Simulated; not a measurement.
Geometry optimisation, DFT PBE-D3(BJ), scalar-relativistic, plane waves, PAW.

input.yaml

```yaml
crystal:
  lattice:
    - [0.0, 4.2993, 4.2993]
    - [4.2993, 0.0, 4.2993]
    - [4.2993, 4.2993, 0.0]
  atoms:
    - { symbol: Mg, position: [0.0, 0.0, 0.0] }
    - { symbol: O, position: [0.25, 0.25, 0.25] }
    - { symbol: Mg, position: [0.0, 0.0, 0.5] }
    - { symbol: O, position: [0.25, 0.25, 0.75] }
    - { symbol: Mg, position: [0.0, 0.5, 0.0] }
    - { symbol: O, position: [0.25, 0.75, 0.25] }
    - { symbol: Mg, position: [0.0, 0.5, 0.5] }
    - { symbol: O, position: [0.25, 0.75, 0.75] }
    - { symbol: Mg, position: [0.5, 0.0, 0.0] }
    - { symbol: O, position: [0.75, 0.25, 0.25] }
    - { symbol: Mg, position: [0.5, 0.0, 0.5] }
    - { symbol: O, position: [0.75, 0.25, 0.75] }
    - { symbol: Mg, position: [0.5, 0.5, 0.0] }
    - { symbol: O, position: [0.75, 0.75, 0.25] }
    - { symbol: Mg, position: [0.5, 0.5, 0.5] }
    - { symbol: O, position: [0.75, 0.75, 0.75] }
    - { symbol: Li, position: [1.14364789, 1.12111842, 0.11503025], spin: 1.0 }
magnetization:
  spin_polarized: true
basis:
  ecutwfc: 420.0
kpoints:
  mp_grid: { grid: [2, 2, 2] }
hamiltonian:
  xc: pbe
  dispersion: d3bj
scf:
  occupations: { method: gaussian, width: 0.02 }
  lower_state_search: "off"
relax:
  f_tol: 0.03
  max_steps: 60
  adjacent_minimum: "off"
```

Launched with:

```bash
$ dft run input.yaml --threads 2 --pin off --max-ram 5120MiB --backend cpu --events-out ev --progress --plain --runs-dir out
```

Question: Where does it end, and by what steps?

Answer: The forces met the threshold. The force dipped under the threshold on the way, but the program's further checks kept it going. Limits of this set-up: coarse k mesh. After 5 steps the energy has fallen by 1.787 eV; Mg9 moved furthest, 0.19 Å.

```
step  energy less start (eV)  largest force component (eV/Å)  accepted
   0                  0.0000                           3.136       yes
   1                 -1.1898                           1.932       yes
   2                 -1.7421                           0.390       yes
   3                 -1.7799                           0.158       yes
   4                 -1.7872                           0.012       yes
   5                 -1.7872                           0.012       yes
```

```xyz
17
Lattice="0.0000 4.2993 4.2993 4.2993 0.0000 4.2993 4.2993 4.2993 0.0000" Properties=species:S:1:pos:R:3
Mg -0.109 -0.104 -0.103
O 2.118 2.124 2.125
Mg 2.252 2.257 -0.102
O 4.323 4.329 2.126
Mg 2.253 -0.104 2.259
O 4.324 2.124 4.331
Mg 4.297 2.151 2.152
O 6.438 4.309 4.311
Mg -0.109 2.258 2.259
O 2.118 4.329 4.331
Mg 2.145 4.303 2.152
O 4.303 6.444 4.311
Mg 2.145 2.150 4.304
O 4.304 4.310 6.445
Mg 4.297 4.303 4.305
O 6.438 6.443 6.445
Li 5.370 5.376 9.678
```

Whether the end is a true minimum wasn't checked by a vibrational analysis.

The run took 26 s on 2 threads of Arm Neoverse V2 (shared host), peak memory 0.58 GiB.
